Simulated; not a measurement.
**BGeH2 (doublet): wB97M-V, B2PLYP, RPA-PBE over vertical spin and charge gaps and displaced geometries, cc-pVTZ**

Aim: run BGeH2 (doublet) with these functionals over vertical spin and charge gaps and displaced geometries, and hold them against the top wave-function level at the same points.

Method: cc-pVTZ, all electrons in the functionals, frozen cores in the correlation of double hybrids and RPA; program: unnamed code, Gaussian basis.

The runs, in order: wB97M-V, B2PLYP, RPA-PBE, at charge 0, doublet; charge 0, quartet; charge 1, singlet; charge 1, triplet; displaced geometry v1; displaced geometry v2.

15 further runs of the same task are left out: 2 for a known fault of the program, 3 that didn't finish, 10 set aside as unsound or not needed.

## 1. The system

The geometry is a PBE0/def2-TZVP stationary point (not a proven minimum). No spin-orbit coupling is included. The filled d shell of Ge may be among the frozen orbitals whatever the setting's name suggests; the logs give the count.

4 atoms, charge 0, spin multiplicity 2.

Atoms are counted from 1 here; the program's logs count them from 0.

Bond lengths: Ge1–B2 1.885 Å, Ge1–H3 1.520 Å, Ge1–H4 1.520 Å. Angles: B2–Ge1–H3 120.2°, B2–Ge1–H4 120.2°, H3–Ge1–H4 119.5°.

No dispersion term is added; wB97M-V holds VV10 nonlocal correlation.

The geometry shown and the zero of energy belong to the point charge 0, doublet. The yardstick, UCCSD(T), and other wave-function levels (R restricted, U unrestricted, valence and pair active spaces) come from earlier runs.

## 2. wB97M-V, charge 0, doublet

File in.yaml:

```yaml
crystal:
  periodic: [false, false, false]
  atoms:
    - {symbol: Ge, position_ang: [0.000000, 0.000000, -0.220401]}
    - {symbol: B, position_ang: [0.000000, 0.000000, 1.664781]}
    - {symbol: H, position_ang: [0.000000, 1.313392, -0.986177]}
    - {symbol: H, position_ang: [0.000000, -1.313392, -0.986177]}
basis:
  gaussian: {orbitals: cc-pVTZ}
magnetization: {spin_polarized: true, initial_magnetization: 1}
hamiltonian: {xc: {name: wB97M-V}}
output: {forces: true, orbitals: {seedname: orbitals}}
```

Command:

```bash
dft run in.yaml --threads 1 --pin off --events-out ev --progress --plain --max-ram 8192MiB --backend cpu
```

The program printed (excerpt; [...] marks lines left out):

```text
Functional definition: wB97M-V
  name "wB97M-V"
  cite "Mardirossian & Head-Gordon, J. Chem. Phys. 144, 214110 (2016) doi:10.1063/1.4952647"
  cite "Becke, J. Chem. Phys. 107, 8554 (1997) doi:10.1063/1.475007"
  cite "Vydrov & Van Voorhis, J. Chem. Phys. 133, 244103 (2010) doi:10.1063/1.3521275"
  # Of w^i u^j: cxij and so on, Table III.
[...]
  gx(w, u) = 1 - cx + cx01*u + cx10*w
  gss(w, u) = css00 + css04*u^4 + css10*w + css20*w^2 + css43*w^4*u^3
  gos(w, u) = cos00 + cos10*w + (cos20 + cos21*u)*w^2 + (cos60 + cos61*u)*w^6
[...]
      + integral(e_c_pw_mod_opposite_spin*gos(b97_w_opposite, b97_u_opposite)) + vv10(b, c)
739 factors; their error is unknown
152 factors; integrals over basis functions are off by at most 6.8e-5 eV
[...]
mean field -57219.20396429 eV, -2102.7669611182 hartree, gradient 4.7e-6 eV, S^2 0.795556; 6 other end points of the search recorded, 0 dependent functions left out
[...]
reference -57219.20400267 eV, -2102.7669625288 hartree; 20, 19 occupied and 81, 82 virtual orbitals, 739 factors
Total energy: -57219.20400267 eV, -2102.7669625288 hartree
Atom 0 at     0.000000     0.000000    -0.220401 Å, force    -0.000000    -0.000000    -0.040271 eV/Å
Atom 1 at     0.000000     0.000000     1.664781 Å, force     0.000000     0.000000    -0.139876 eV/Å
Atom 2 at     0.000000     1.313392    -0.986177 Å, force     0.000000    -0.128369     0.090073 eV/Å
Atom 3 at     0.000000    -1.313392    -0.986177 Å, force     0.000000     0.128369     0.090073 eV/Å
Dipole moment:     0.000000    -0.000000    -0.106342 e Å
```

Run time: 51 s. Hardware: 1 thread of AMD EPYC 7R13, shared host; peak memory 0.41 GiB.

From the report: ⟨S²⟩ of the determinant 0.796 (pure doublet: 0.75).

## 3. wB97M-V, charge 0, quartet

in.yaml, as its differences from that of step 2:

```diff
@@ -9,3 +9,3 @@
   gaussian: {orbitals: cc-pVTZ}
-magnetization: {spin_polarized: true, initial_magnetization: 1}
+magnetization: {spin_polarized: true, initial_magnetization: 3}
 hamiltonian: {xc: {name: wB97M-V}}
```

The command is unchanged.

The program printed (excerpt; [...] marks lines left out):

```text
Functional definition: wB97M-V
  name "wB97M-V"
  cite "Mardirossian & Head-Gordon, J. Chem. Phys. 144, 214110 (2016) doi:10.1063/1.4952647"
  cite "Becke, J. Chem. Phys. 107, 8554 (1997) doi:10.1063/1.475007"
  cite "Vydrov & Van Voorhis, J. Chem. Phys. 133, 244103 (2010) doi:10.1063/1.3521275"
  # Of w^i u^j: cxij and so on, Table III.
[...]
  gx(w, u) = 1 - cx + cx01*u + cx10*w
  gss(w, u) = css00 + css04*u^4 + css10*w + css20*w^2 + css43*w^4*u^3
  gos(w, u) = cos00 + cos10*w + (cos20 + cos21*u)*w^2 + (cos60 + cos61*u)*w^6
[...]
      + integral(e_c_pw_mod_opposite_spin*gos(b97_w_opposite, b97_u_opposite)) + vv10(b, c)
739 factors; their error is unknown
152 factors; integrals over basis functions are off by at most 6.8e-5 eV
[...]
mean field -57218.73723732 eV, -2102.7498092185 hartree, gradient 7.3e-5 eV, S^2 3.751392; 1 other end points of the search recorded, 0 dependent functions left out
[...]
reference -57218.73727464 eV, -2102.7498105898 hartree; 21, 18 occupied and 80, 83 virtual orbitals, 739 factors
Total energy: -57218.73727464 eV, -2102.7498105898 hartree
Atom 0 at     0.000000     0.000000    -0.220401 Å, force    -0.000000    -0.000000    -0.255876 eV/Å
Atom 1 at     0.000000     0.000000     1.664781 Å, force     0.000000     0.000000     1.045701 eV/Å
Atom 2 at     0.000000     1.313392    -0.986177 Å, force    -0.000000    -0.065606    -0.394913 eV/Å
Atom 3 at     0.000000    -1.313392    -0.986177 Å, force     0.000000     0.065606    -0.394913 eV/Å
Dipole moment:    -0.000000    -0.000000    -0.377257 e Å
```

Run time: 10 s. Hardware: 1 thread of AMD EPYC 7R13, shared host; peak memory 0.33 GiB.

From the report: ⟨S²⟩ of the determinant 3.751 (pure quartet: 3.75).

From charge 0, doublet: +10.8 kcal/mol.

## 4. wB97M-V, charge 1, singlet

in.yaml, as its differences from that of step 3:

```diff
@@ -9,3 +9,4 @@
   gaussian: {orbitals: cc-pVTZ}
-magnetization: {spin_polarized: true, initial_magnetization: 3}
+total_charge: 1
+magnetization: {spin_polarized: true, initial_magnetization: 0}
 hamiltonian: {xc: {name: wB97M-V}}
```

Same command.

The program printed (excerpt; [...] marks lines left out):

```text
Functional definition: wB97M-V
  name "wB97M-V"
  cite "Mardirossian & Head-Gordon, J. Chem. Phys. 144, 214110 (2016) doi:10.1063/1.4952647"
  cite "Becke, J. Chem. Phys. 107, 8554 (1997) doi:10.1063/1.475007"
  cite "Vydrov & Van Voorhis, J. Chem. Phys. 133, 244103 (2010) doi:10.1063/1.3521275"
  # Of w^i u^j: cxij and so on, Table III.
[...]
  gx(w, u) = 1 - cx + cx01*u + cx10*w
  gss(w, u) = css00 + css04*u^4 + css10*w + css20*w^2 + css43*w^4*u^3
  gos(w, u) = cos00 + cos10*w + (cos20 + cos21*u)*w^2 + (cos60 + cos61*u)*w^6
[...]
      + integral(e_c_pw_mod_opposite_spin*gos(b97_w_opposite, b97_u_opposite)) + vv10(b, c)
739 factors; their error is unknown
152 factors; integrals over basis functions are off by at most 6.8e-5 eV
[...]
mean field -57210.98972511 eV, -2102.4650933960 hartree, gradient 1.0e-5 eV, S^2 1.003326; 8 other end points of the search recorded, 0 dependent functions left out
[...]
reference -57210.98976614 eV, -2102.4650949041 hartree; 19, 19 occupied and 82, 82 virtual orbitals, 739 factors
Total energy: -57210.98976614 eV, -2102.4650949041 hartree
Atom 0 at     0.000000     0.000000    -0.220401 Å, force     0.000000    -0.000000    -2.459273 eV/Å
Atom 1 at     0.000000     0.000000     1.664781 Å, force     0.000000     0.000000     1.975949 eV/Å
Atom 2 at     0.000000     1.313392    -0.986177 Å, force     0.000000    -0.053872     0.241662 eV/Å
Atom 3 at     0.000000    -1.313392    -0.986177 Å, force     0.000000     0.053872     0.241662 eV/Å
Dipole moment:    -0.000000    -0.000000     0.370404 e Å
```

Run time: 66 s. Hardware: 1 thread of AMD EPYC 7R13, shared host; peak memory 0.4 GiB.

From the report: ⟨S²⟩ of the determinant 1.003 (pure singlet: 0.00). The determinant is far from a pure spin state, so its energy mixes those of several spin states (harmless only where they are near-degenerate, as at dissociation).

From charge 0, doublet: +189.4 kcal/mol.

## 5. wB97M-V, charge 1, triplet

in.yaml, as its differences from that of step 4:

```diff
@@ -10,3 +10,3 @@
 total_charge: 1
-magnetization: {spin_polarized: true, initial_magnetization: 0}
+magnetization: {spin_polarized: true, initial_magnetization: 2}
 hamiltonian: {xc: {name: wB97M-V}}
```

The command is unchanged.

The program printed (excerpt; [...] marks lines left out):

```text
Functional definition: wB97M-V
  name "wB97M-V"
  cite "Mardirossian & Head-Gordon, J. Chem. Phys. 144, 214110 (2016) doi:10.1063/1.4952647"
  cite "Becke, J. Chem. Phys. 107, 8554 (1997) doi:10.1063/1.475007"
  cite "Vydrov & Van Voorhis, J. Chem. Phys. 133, 244103 (2010) doi:10.1063/1.3521275"
  # Of w^i u^j: cxij and so on, Table III.
[...]
  gx(w, u) = 1 - cx + cx01*u + cx10*w
  gss(w, u) = css00 + css04*u^4 + css10*w + css20*w^2 + css43*w^4*u^3
  gos(w, u) = cos00 + cos10*w + (cos20 + cos21*u)*w^2 + (cos60 + cos61*u)*w^6
[...]
      + integral(e_c_pw_mod_opposite_spin*gos(b97_w_opposite, b97_u_opposite)) + vv10(b, c)
739 factors; their error is unknown
152 factors; integrals over basis functions are off by at most 6.8e-5 eV
[...]
mean field -57211.35089858 eV, -2102.4783662765 hartree, gradient 3.2e-5 eV, S^2 2.001794; 1 other end points of the search recorded, 0 dependent functions left out
[...]
reference -57211.35093932 eV, -2102.4783677736 hartree; 20, 18 occupied and 81, 83 virtual orbitals, 739 factors
Total energy: -57211.35093932 eV, -2102.4783677736 hartree
Atom 0 at     0.000000     0.000000    -0.220401 Å, force     0.000000    -0.000000    -2.241561 eV/Å
Atom 1 at     0.000000     0.000000     1.664781 Å, force     0.000000     0.000000     1.863929 eV/Å
Atom 2 at     0.000000     1.313392    -0.986177 Å, force     0.000000    -0.082578     0.188816 eV/Å
Atom 3 at     0.000000    -1.313392    -0.986177 Å, force    -0.000000     0.082578     0.188816 eV/Å
Dipole moment:    -0.000000    -0.000000     0.312354 e Å
```

Wall time 11 s (1 thread of AMD EPYC 7R13, shared host); peak memory 0.33 GiB.

From the report: ⟨S²⟩ of the determinant 2.002 (pure triplet: 2.00).

From charge 0, doublet: +181.1 kcal/mol.

## 6. wB97M-V, displaced geometry v1

File in.yaml:

```yaml
crystal:
  periodic: [false, false, false]
  atoms:
    - {symbol: Ge, position_ang: [0.000206, 0.001765, -0.218074]}
    - {symbol: B, position_ang: [-0.000627, -0.014378, 1.655955]}
    - {symbol: H, position_ang: [0.047337, 1.358324, -1.037616]}
    - {symbol: H, position_ang: [-0.055440, -1.331274, -1.007813]}
basis:
  gaussian: {orbitals: cc-pVTZ}
magnetization: {spin_polarized: true, initial_magnetization: 1}
hamiltonian: {xc: {name: wB97M-V}}
output: {orbitals: {seedname: orbitals}}
```

The command is unchanged.

The program printed (excerpt; [...] marks lines left out):

```text
Functional definition: wB97M-V
  name "wB97M-V"
  cite "Mardirossian & Head-Gordon, J. Chem. Phys. 144, 214110 (2016) doi:10.1063/1.4952647"
  cite "Becke, J. Chem. Phys. 107, 8554 (1997) doi:10.1063/1.475007"
  cite "Vydrov & Van Voorhis, J. Chem. Phys. 133, 244103 (2010) doi:10.1063/1.3521275"
  # Of w^i u^j: cxij and so on, Table III.
[...]
  gx(w, u) = 1 - cx + cx01*u + cx10*w
  gss(w, u) = css00 + css04*u^4 + css10*w + css20*w^2 + css43*w^4*u^3
  gos(w, u) = cos00 + cos10*w + (cos20 + cos21*u)*w^2 + (cos60 + cos61*u)*w^6
[...]
      + integral(e_c_pw_mod_opposite_spin*gos(b97_w_opposite, b97_u_opposite)) + vv10(b, c)
739 factors; their error is unknown
152 factors; integrals over basis functions are off by at most 6.7e-5 eV
[...]
mean field -57219.14694440 eV, -2102.7648656760 hartree, gradient 1.6e-5 eV, S^2 0.793333; 6 other end points of the search recorded, 0 dependent functions left out
reference -57219.14698289 eV, -2102.7648670903 hartree; 20, 19 occupied and 81, 82 virtual orbitals, 739 factors
Total energy: -57219.14698289 eV, -2102.7648670903 hartree
```

It took 35 s on 1 thread of AMD EPYC 7R13, shared host; peak memory 0.43 GiB.

From the report: ⟨S²⟩ of the determinant 0.793 (pure doublet: 0.75).

From charge 0, doublet: +1.3 kcal/mol.

## 7. wB97M-V, displaced geometry v2

File in.yaml:

```yaml
crystal:
  periodic: [false, false, false]
  atoms:
    - {symbol: Ge, position_ang: [0.021957, 0.000160, -0.222163]}
    - {symbol: B, position_ang: [-0.142917, 0.008534, 1.674613]}
    - {symbol: H, position_ang: [-0.066297, 1.289502, -0.984525]}
    - {symbol: H, position_ang: [0.016812, -1.392552, -0.966311]}
basis:
  gaussian: {orbitals: cc-pVTZ}
magnetization: {spin_polarized: true, initial_magnetization: 1}
hamiltonian: {xc: {name: wB97M-V}}
output: {orbitals: {seedname: orbitals}}
```

The command is unchanged.

The program printed (excerpt; [...] marks lines left out):

```text
Functional definition: wB97M-V
  name "wB97M-V"
  cite "Mardirossian & Head-Gordon, J. Chem. Phys. 144, 214110 (2016) doi:10.1063/1.4952647"
  cite "Becke, J. Chem. Phys. 107, 8554 (1997) doi:10.1063/1.475007"
  cite "Vydrov & Van Voorhis, J. Chem. Phys. 133, 244103 (2010) doi:10.1063/1.3521275"
  # Of w^i u^j: cxij and so on, Table III.
[...]
  gx(w, u) = 1 - cx + cx01*u + cx10*w
  gss(w, u) = css00 + css04*u^4 + css10*w + css20*w^2 + css43*w^4*u^3
  gos(w, u) = cos00 + cos10*w + (cos20 + cos21*u)*w^2 + (cos60 + cos61*u)*w^6
[...]
      + integral(e_c_pw_mod_opposite_spin*gos(b97_w_opposite, b97_u_opposite)) + vv10(b, c)
739 factors; their error is unknown
152 factors; integrals over basis functions are off by at most 6.6e-5 eV
[...]
mean field -57219.20732978 eV, -2102.7670847976 hartree, gradient 8.3e-6 eV, S^2 0.776888; 4 other end points of the search recorded, 0 dependent functions left out
reference -57219.20736826 eV, -2102.7670862120 hartree; 20, 19 occupied and 81, 82 virtual orbitals, 739 factors
Total energy: -57219.20736826 eV, -2102.7670862120 hartree
```

Run time: 34 s. Hardware: 1 thread of AMD EPYC 7R13, shared host; peak memory 0.42 GiB.

From the report: ⟨S²⟩ of the determinant 0.777 (pure doublet: 0.75).

From charge 0, doublet: -0.1 kcal/mol.

## 8. B2PLYP, charge 0, doublet

File in.yaml:

```yaml
crystal:
  periodic: [false, false, false]
  atoms:
    - {symbol: Ge, position_ang: [0.000000, 0.000000, -0.220401]}
    - {symbol: B, position_ang: [0.000000, 0.000000, 1.664781]}
    - {symbol: H, position_ang: [0.000000, 1.313392, -0.986177]}
    - {symbol: H, position_ang: [0.000000, -1.313392, -0.986177]}
basis:
  gaussian: {orbitals: cc-pVTZ}
magnetization: {spin_polarized: true, initial_magnetization: 1}
hamiltonian: {xc: {name: B2PLYP}}
correlation: {electrons: outside_noble_gas}
```

The command is unchanged.

The program printed (excerpt; [...] marks lines left out):

```text
Functional definition: B2PLYP
  name "B2PLYP"
  cite "Grimme, J. Chem. Phys. 124, 034108 (2006) doi:10.1063/1.2148954"
  cite "Becke, Phys. Rev. A 38, 3098 (1988) doi:10.1103/PhysRevA.38.3098"
  cite "Lee, Yang & Parr, Phys. Rev. B 37, 785 (1988) doi:10.1103/PhysRevB.37.785"
[...]
609 factors; integrals over basis functions are off by at most 1.1e-3 eV
[...]
mean field -57209.27977383 eV, -2102.4022538458 hartree, gradient 2.2e-6 eV, S^2 0.874836; 8 other end points of the search recorded, 0 dependent functions left out
15 core orbitals not correlated: weight in the atoms' cores, before any rotation towards them, 0.999 or more for the frozen orbitals, at most 0.001 for the correlated occupied ones
reference -57209.27990782 eV, -2102.4022587697 hartree; 5, 4 occupied and 81, 82 virtual orbitals, 609 factors
second order -5.95074025 eV of doubles, -0.00000000 eV of singles
Total energy: -57210.88660769 eV, -2102.4613039007 hartree
```

It took 25 s on 1 thread of AMD EPYC 7R13, shared host.

From the report: ⟨S²⟩ of the determinant 0.875 (pure doublet: 0.75).

## 9. B2PLYP, charge 0, quartet

in.yaml, as its differences from that of step 8:

```diff
@@ -9,3 +9,3 @@
   gaussian: {orbitals: cc-pVTZ}
-magnetization: {spin_polarized: true, initial_magnetization: 1}
+magnetization: {spin_polarized: true, initial_magnetization: 3}
 hamiltonian: {xc: {name: B2PLYP}}
```

Same command.

The program printed (excerpt; [...] marks lines left out):

```text
Functional definition: B2PLYP
  name "B2PLYP"
  cite "Grimme, J. Chem. Phys. 124, 034108 (2006) doi:10.1063/1.2148954"
  cite "Becke, Phys. Rev. A 38, 3098 (1988) doi:10.1103/PhysRevA.38.3098"
  cite "Lee, Yang & Parr, Phys. Rev. B 37, 785 (1988) doi:10.1103/PhysRevB.37.785"
[...]
609 factors; integrals over basis functions are off by at most 1.1e-3 eV
[...]
mean field -57209.02031345 eV, -2102.3927188526 hartree, gradient 2.6e-6 eV, S^2 3.752866; 2 other end points of the search recorded, 0 dependent functions left out
15 core orbitals not correlated: weight in the atoms' cores, before any rotation towards them, 0.999 or more for the frozen orbitals, at most 0.001 for the correlated occupied ones
reference -57209.02044343 eV, -2102.3927236293 hartree; 6, 3 occupied and 80, 83 virtual orbitals, 609 factors
second order -5.14914532 eV of doubles, -0.00000000 eV of singles
Total energy: -57210.41071267 eV, -2102.4438150814 hartree
```

Wall time 4.2 s (1 thread of AMD EPYC 7R13, shared host).

From the report: ⟨S²⟩ of the determinant 3.753 (pure quartet: 3.75).

From charge 0, doublet: +11.0 kcal/mol.

## 10. B2PLYP, charge 1, singlet

in.yaml, as its differences from that of step 9:

```diff
@@ -9,3 +9,4 @@
   gaussian: {orbitals: cc-pVTZ}
-magnetization: {spin_polarized: true, initial_magnetization: 3}
+total_charge: 1
+magnetization: {spin_polarized: true, initial_magnetization: 0}
 hamiltonian: {xc: {name: B2PLYP}}
```

Same command.

The program printed (excerpt; [...] marks lines left out):

```text
Functional definition: B2PLYP
  name "B2PLYP"
  cite "Grimme, J. Chem. Phys. 124, 034108 (2006) doi:10.1063/1.2148954"
  cite "Becke, Phys. Rev. A 38, 3098 (1988) doi:10.1103/PhysRevA.38.3098"
  cite "Lee, Yang & Parr, Phys. Rev. B 37, 785 (1988) doi:10.1103/PhysRevB.37.785"
[...]
609 factors; integrals over basis functions are off by at most 1.1e-3 eV
[...]
mean field -57201.49199592 eV, -2102.1160582862 hartree, gradient 6.5e-7 eV, S^2 1.008584; 7 other end points of the search recorded, 0 dependent functions left out
15 core orbitals not correlated: weight in the atoms' cores, before any rotation towards them, 0.999 or more for the frozen orbitals, at most 0.001 for the correlated occupied ones
reference -57201.49213113 eV, -2102.1160632549 hartree; 4, 4 occupied and 82, 82 virtual orbitals, 609 factors
second order -4.60910550 eV of doubles, -0.00000000 eV of singles
Total energy: -57202.73658961 eV, -2102.1617962607 hartree
```

It took 20 s on 1 thread of AMD EPYC 7R13, shared host.

From the report: ⟨S²⟩ of the determinant 1.009 (pure singlet: 0.00). The determinant is far from a pure spin state, so its energy mixes those of several spin states (harmless only where they are near-degenerate, as at dissociation).

From charge 0, doublet: +187.9 kcal/mol.

## 11. B2PLYP, charge 1, triplet

in.yaml, as its differences from that of step 10:

```diff
@@ -10,3 +10,3 @@
 total_charge: 1
-magnetization: {spin_polarized: true, initial_magnetization: 0}
+magnetization: {spin_polarized: true, initial_magnetization: 2}
 hamiltonian: {xc: {name: B2PLYP}}
```

The command is unchanged.

The program printed (excerpt; [...] marks lines left out):

```text
Functional definition: B2PLYP
  name "B2PLYP"
  cite "Grimme, J. Chem. Phys. 124, 034108 (2006) doi:10.1063/1.2148954"
  cite "Becke, Phys. Rev. A 38, 3098 (1988) doi:10.1103/PhysRevA.38.3098"
  cite "Lee, Yang & Parr, Phys. Rev. B 37, 785 (1988) doi:10.1103/PhysRevB.37.785"
[...]
609 factors; integrals over basis functions are off by at most 1.1e-3 eV
[...]
mean field -57201.81324732 eV, -2102.1278640573 hartree, gradient 6.8e-6 eV, S^2 2.003164; 2 other end points of the search recorded, 0 dependent functions left out
15 core orbitals not correlated: weight in the atoms' cores, before any rotation towards them, 0.999 or more for the frozen orbitals, at most 0.001 for the correlated occupied ones
reference -57201.81338371 eV, -2102.1278690698 hartree; 5, 3 occupied and 81, 83 virtual orbitals, 609 factors
second order -4.55345547 eV of doubles, -0.00000000 eV of singles
Total energy: -57203.04281669 eV, -2102.1730498984 hartree
```

It took 4.2 s on 1 thread of AMD EPYC 7R13, shared host.

From the report: ⟨S²⟩ of the determinant 2.003 (pure triplet: 2.00).

From charge 0, doublet: +180.9 kcal/mol.

## 12. B2PLYP, displaced geometry v1

File in.yaml:

```yaml
crystal:
  periodic: [false, false, false]
  atoms:
    - {symbol: Ge, position_ang: [0.000206, 0.001765, -0.218074]}
    - {symbol: B, position_ang: [-0.000627, -0.014378, 1.655955]}
    - {symbol: H, position_ang: [0.047337, 1.358324, -1.037616]}
    - {symbol: H, position_ang: [-0.055440, -1.331274, -1.007813]}
basis:
  gaussian: {orbitals: cc-pVTZ}
magnetization: {spin_polarized: true, initial_magnetization: 1}
hamiltonian: {xc: {name: B2PLYP}}
correlation: {electrons: outside_noble_gas}
```

The command is unchanged.

The program printed (excerpt; [...] marks lines left out):

```text
Functional definition: B2PLYP
  name "B2PLYP"
  cite "Grimme, J. Chem. Phys. 124, 034108 (2006) doi:10.1063/1.2148954"
  cite "Becke, Phys. Rev. A 38, 3098 (1988) doi:10.1103/PhysRevA.38.3098"
  cite "Lee, Yang & Parr, Phys. Rev. B 37, 785 (1988) doi:10.1103/PhysRevB.37.785"
[...]
609 factors; integrals over basis functions are off by at most 1.3e-3 eV
[...]
mean field -57209.22458028 eV, -2102.4002255202 hartree, gradient 6.8e-6 eV, S^2 0.867861; 6 other end points of the search recorded, 0 dependent functions left out
15 core orbitals not correlated: weight in the atoms' cores, before any rotation towards them, 0.999 or more for the frozen orbitals, at most 0.001 for the correlated occupied ones
reference -57209.22471360 eV, -2102.4002304196 hartree; 5, 4 occupied and 81, 82 virtual orbitals, 609 factors
second order -5.98138977 eV of doubles, -0.00000000 eV of singles
Total energy: -57210.83968884 eV, -2102.4595796649 hartree
```

Wall time 16 s (1 thread of AMD EPYC 7R13, shared host).

From the report: ⟨S²⟩ of the determinant 0.868 (pure doublet: 0.75).

From charge 0, doublet: +1.1 kcal/mol.

[end of part 1 of 2]
